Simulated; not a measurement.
# ZrN: response to strain

ZrN is deformed so: zz strain of -1 %. What stress and forces result, by LAPW, PAW and all-electron datasets made for the crystal?

Program: an electronic-structure code. Level of theory: DFT PBE, scalar-relativistic. These are calculated values, not measurements.

**1. The structure to begin with**

The structure is cubic, space group Fm-3m (No. 225). The conventional cell has a = 4.568 Å, b = 4.568 Å, c = 4.568 Å, α = 90.00°, β = 90.00°, γ = 90.00°. Zr (site symmetry m-3m) is surrounded by 6 N at 2.28 Å. Around N (site symmetry m-3m) lie 6 Zr at 2.28 Å.

As a file:

```xyz
2
Lattice="0.0000 2.2842 2.2842 2.2842 0.0000 2.2842 2.2842 2.2842 0.0000" Properties=species:S:1:pos:R:3 pbc="T T T"
Zr    0.0000    0.0000    0.0000
N     2.2842    2.2842    2.2842
```

Atoms are numbered in the order of the input: Zr1, N2.

**2. After the deformation**

Space group Fm-3m before, I4/mmm after.

**3. LAPW, all electrons**

Input file input.yaml:

```yaml
crystal:
  lattice:
    - [0.0, 2.28423, 2.2613877]
    - [2.28423, 0.0, 2.2613877]
    - [2.28423, 2.28423, 0.0]
  atoms:
    - { symbol: Zr, position: [0.0, 0.0, 0.0] }
    - { symbol: "N", position: [0.5, 0.5, 0.5] }
kpoints:
  mp_grid: { grid: [9, 9, 9] }
  band_path:
    path:
      - [0.0, 0.0, 0.0]
      - [0.0, 0.5, 0.5]
      - [0.25, 0.75, 0.5]
      - [0.0, 0.5, 0.0]
      - [0.0, 0.0, 0.0]
      - [0.5, 0.5, 0.0]
      - [0.3775380063, 0.6224619937, 0.0]
      - [-0.3775380063, 0.3775380063, 0.0]
      - [0.0, 0.0, 0.0]
    npoints: 5
scf:
  occupations: { method: fermi_dirac, width: 0.01 }
hamiltonian:
  xc: pbe
  pseudopotentials: { kind: all_electron, lapw: { basis_error: 0.00025 } }
output:
  forces: true
  stress: true
  eigenvalues: true
```

Started as:

```console
dft run input.yaml --threads 1 --pin off --max-ram 3072MiB --backend cpu --events-out ev --progress --plain --runs-dir out
```

Log (excerpt; [...] marks lines left out):

```text
LAPW: plane waves up to 9.385 Å⁻¹, error target 2.5e-4 eV per atom; small_component_spin mean_spin; N in spheres of 1.047 Å, 7 of its electrons in bands, Dirac shells []; Zr in spheres of 1.215 Å, 30 of its electrons in bands, Dirac shells []
[...]
Pseudopotentials: kind: all_electron
Pseudopotential: Zr, LAPW, valence charge 30, Koelling and Harmon's equation, gaussian nucleus
Pseudopotential: N, LAPW, valence charge 7, Koelling and Harmon's equation, gaussian nucleus
Functional definition: PBE
[...]
Crystal: 2 atoms, lattice volume = 23.599 Å³
Basis set: ecut = 335.56971650976783 eV, 331 PW (Γ), exchange–correlation at level 2
Bands: 23, of which v1, the nominal top of the filled ones, is band 19 counted from 1 (18 counted from 0)
Symmetry: 16 space group operations
Space group: I4/mmm (ITA 139), of the structure as read, at distance tolerance 2.9e-5 Å
k-points: 75 of 729
[...]
SCF iter   1: F=—  HF=-99422.730978 eV  |F-HF|=—  |Δ(HF+E_count)|=         —  Δρ=1.19e-1  dr2=4.39e0  ethr=1.19e-2  ⟨swp⟩=2.0  Hψ=11545  notcnv=0
[...]
the basis was enlarged: its passes take 260.8 KiB over the memory plan, 1 of 1 planned eigensolver slots
[...]
SCF iter   8: F=-99420.706423 eV  HF=-99420.706423 eV  |F-HF|=7.28e-11  |Δ(HF+E_count)|=   4.25e-7  Δρ=5.60e-6  dr2=5.03e-9  ethr=2.53e-9  ⟨swp⟩=2.1  Hψ=5163  notcnv=0
[...]
NSCF: frozen V_eff on 41 k-points
SCF converged after 8 iterations
Free energy (F): -99420.706423 eV
[...]
E sigma→0 (E₀):  -99420.706104 eV
Entropy (-TS):   -0.000638 eV (-0.319 meV/atom)
Fermi energy:    19.825618 eV
[...]
--- Forces (eV/Å), atoms counted from 1 ---
  atom   1  Zr     0.00000000     0.00000000     0.00000000
  atom   2  N      0.00000000     0.00000000    -0.00000000
[...]
--- Stress (GPa, compression-positive) ---
        6.193880       0.000000       0.000000
        0.000000       6.193880      -0.000000
        0.000000      -0.000000       9.446745
  P = ⅓ Tr σ = 7.2782 GPa (72.782 kbar)
--- Band table (eV; the first three rows and the last of 75) ---
  k-point 0: bands = ["-379.4007", "-357.4719", "-292.2836", "-292.2836", "-292.2782", "-149.4456", "-149.4428", "-149.4404", "-149.4387", "-149.4387", "-29.6686", "-7.2730", "-7.2730", "-7.2638", "3.4929", "17.1569", "17.1569", "17.2132", "19.4195", "19.4195", "19.5205", "21.4226", "21.5350"]
[...]
```

Wall time 18 s (1 thread of Arm Neoverse V1, shared host); peak memory 0.38 GiB.

Read from it: pressure 7.28 GPa; no gap.

**4. Frozen-core PAW**

Input file input.yaml:

```yaml
crystal:
  lattice:
    - [0.0, 2.28423, 2.2613877]
    - [2.28423, 0.0, 2.2613877]
    - [2.28423, 2.28423, 0.0]
  atoms:
    - { symbol: Zr, position: [0.0, 0.0, 0.0] }
    - { symbol: "N", position: [0.5, 0.5, 0.5] }
kpoints:
  mp_grid: { grid: [9, 9, 9] }
scf:
  occupations: { method: fermi_dirac, width: 0.01 }
hamiltonian:
  xc: pbe
  pseudopotentials: { kind: paw }
output:
  forces: true
  stress: true
  eigenvalues: true
  efg: { contact_densities: true }
```

Started as:

```console
dft run input.yaml --threads 1 --pin off --max-ram 3072MiB --backend cpu --events-out ev --progress --plain --runs-dir out
```

Log (excerpt; [...] marks lines left out):

```text
Zr: output.efg is read without spin–orbit coupling, which moves field gradients at and beside such atoms by some per cent and up to a factor of two; PAW files take it under magnetization.noncollinear and magnetization.spin_orbit
[...]
Pseudopotentials: kind: paw
Pseudopotential: Zr, paw, valence charge 12, recommended cutoff 420 eV (normal)
Pseudopotential: N, paw, valence charge 5, recommended cutoff 420 eV (normal)
Functional definition: PBE
[...]
Crystal: 2 atoms, lattice volume = 23.599 Å³
Basis set: ecut = 420 eV, 459 PW (Γ), exchange–correlation on 48×48×48 points (8 copies of the dense FFT grid, shifted against one another)
Bands: 13, of which v1, the nominal top of the filled ones, is band 9 counted from 1 (8 counted from 0)
Symmetry: 16 space group operations
Space group: I4/mmm (ITA 139), of the structure as read, at distance tolerance 2.9e-5 Å
k-points: 75 of 729
[...]
Fermi energy:    18.037924 eV
[...]
--- Forces (eV/Å), atoms counted from 1 ---
  atom   1  Zr    -0.00000000     0.00000000    -0.00000000
  atom   2  N      0.00000000    -0.00000000     0.00000000
[...]
--- Stress (GPa, compression-positive) ---
        6.153516       0.000000       0.000000
        0.000000       6.153516       0.000000
        0.000000       0.000000       9.409119
  P = ⅓ Tr σ = 7.2387 GPa (72.387 kbar)
--- PAW observables at the nuclei: V_zz in 10²¹ V/m², potentials from the cell's mean, atoms counted from 1 ---
  atom   1  Zr V_zz =    -1.946640   η = 0.0000   by run symmetry: allowed
            electrostatic potential = -5931.898597 V   contact ρ = 490515.708350 e/Å³
  atom   2  N  V_zz =    -0.371163   η = 0.0000   by run symmetry: allowed
            electrostatic potential = -524.337271 V   contact ρ = 1414.890186 e/Å³
--- Band table (eV; the first three rows and the last of 75) ---
  k-point 0: bands = ["-31.4574", "-9.0612", "-9.0612", "-9.0519", "1.7026", "15.3692", "15.3692", "15.4255", "17.6328", "17.6328", "17.7338", "19.6375", "19.7500"]
[...]
```

It took 2.8 s on 1 thread of Arm Neoverse V1, shared host; peak memory 0.34 GiB.

Read from it: pressure 7.24 GPa; no gap; Vzz Zr1 -1.95 (η = 0.00), N2 -0.37 (η = 0.00) (10²¹ V/m²).

**5. Datasets made for this crystal**

input.yaml, as its differences from that of step 4:

```diff
@@ -14,3 +14,3 @@
   xc: pbe
-  pseudopotentials: { kind: paw }
+  pseudopotentials: { kind: all_electron, datasets: crystal }
 output:
```

Started as:

```console
dft run input.yaml --threads 1 --pin off --max-ram 3072MiB --backend cpu --events-out ev --progress --plain --runs-dir out
```

Log (excerpt; [...] marks lines left out):

```text
[...]
band count auto-derived: 15 (N_el = 17.0; filled up to band 9; 13 by the electrons, moments and atoms)
Zr: output.efg is read without spin–orbit coupling, which moves field gradients at and beside such atoms by some per cent and up to a factor of two; PAW files take it under magnetization.noncollinear and magnetization.spin_orbit
[...]
Pseudopotentials: kind: all_electron
Pseudopotential: Zr, paw, valence charge 12, recommended cutoff 320 eV (normal), Koelling and Harmon's equation, gaussian nucleus
Pseudopotential: N, paw, valence charge 5, recommended cutoff 320 eV (normal), Koelling and Harmon's equation, gaussian nucleus
Functional definition: PBE
[...]
Crystal: 2 atoms, lattice volume = 23.599 Å³
Basis set: ecut = 320 eV, 323 PW (Γ), exchange–correlation on 40×40×40 points (8 copies of the dense FFT grid, shifted against one another)
[...]
--- Forces (eV/Å), atoms counted from 1 ---
  atom   1  Zr    -0.00000000     0.00000000     0.00000000
  atom   2  N      0.00000000     0.00000000     0.00000000
[...]
--- Stress (GPa, compression-positive) ---
        6.195606       0.000000       0.000000
        0.000000       6.195606       0.000000
        0.000000       0.000000       9.450154
  P = ⅓ Tr σ = 7.2805 GPa (72.805 kbar)
--- PAW observables at the nuclei: V_zz in 10²¹ V/m², potentials from the cell's mean, atoms counted from 1 ---
  atom   1  Zr V_zz =    -1.946401   η = 0.0000   by run symmetry: allowed
            electrostatic potential = -5931.848551 V   contact ρ = 490582.566873 e/Å³
  atom   2  N  V_zz =    -0.368840   η = 0.0000   by run symmetry: allowed
            electrostatic potential = -524.383108 V   contact ρ = 1415.153315 e/Å³
--- Band table (eV; the first three rows and the last of 75) ---
  k-point 0: bands = ["-29.6683", "-7.2729", "-7.2729", "-7.2636", "3.4929", "17.1568", "17.1568", "17.2132", "19.4195", "19.4195", "19.5206", "21.4226", "21.5350"]
[...]
```

It took 7.5 s on 1 thread of Arm Neoverse V1, shared host; peak memory 0.41 GiB.

Read from it: pressure 7.28 GPa; no gap; Vzz Zr1 -1.95 (η = 0.00), N2 -0.37 (η = 0.00) (10²¹ V/m²).

**6. Stress and forces compared**

Stress (GPa, compression positive):

| method | xx | yy | zz | yz | xz | xy |
| --- | --- | --- | --- | --- | --- | --- |
| LAPW | 6.19 | 6.19 | 9.45 | 0.00 | 0.00 | 0.00 |
| PAW | 6.15 | 6.15 | 9.41 | 0.00 | 0.00 | 0.00 |
| crystal datasets | 6.20 | 6.20 | 9.45 | 0.00 | 0.00 | 0.00 |

```
          method  pressure (GPa)  Vzz Zr1 (10²¹ V/m²)  Vzz N2 (10²¹ V/m²)  SCF cycles, all passes
            LAPW            7.28                    –                   –                       8
             PAW            7.24                -1.95               -0.37                       6
crystal datasets            7.28                -1.95               -0.37                       9
```

**7. What came out**

```
                                 quantity                                           value
                                 pressure  LAPW 7.28, PAW 7.24, crystal datasets 7.28 GPa
largest shear or deviatoric stress (LAPW)                                        2.17 GPa
```

In words: The largest part of the stress beyond the pressure is 2.17 GPa in size, in the zz component; the atoms are carried along and not relaxed. No run of the undeformed cell stands beside it, so the pressure holds what the given cell had before the change. PAW: stress within 0.04 GPa of LAPW. Crystal datasets: stress within 0.01 GPa of LAPW. 
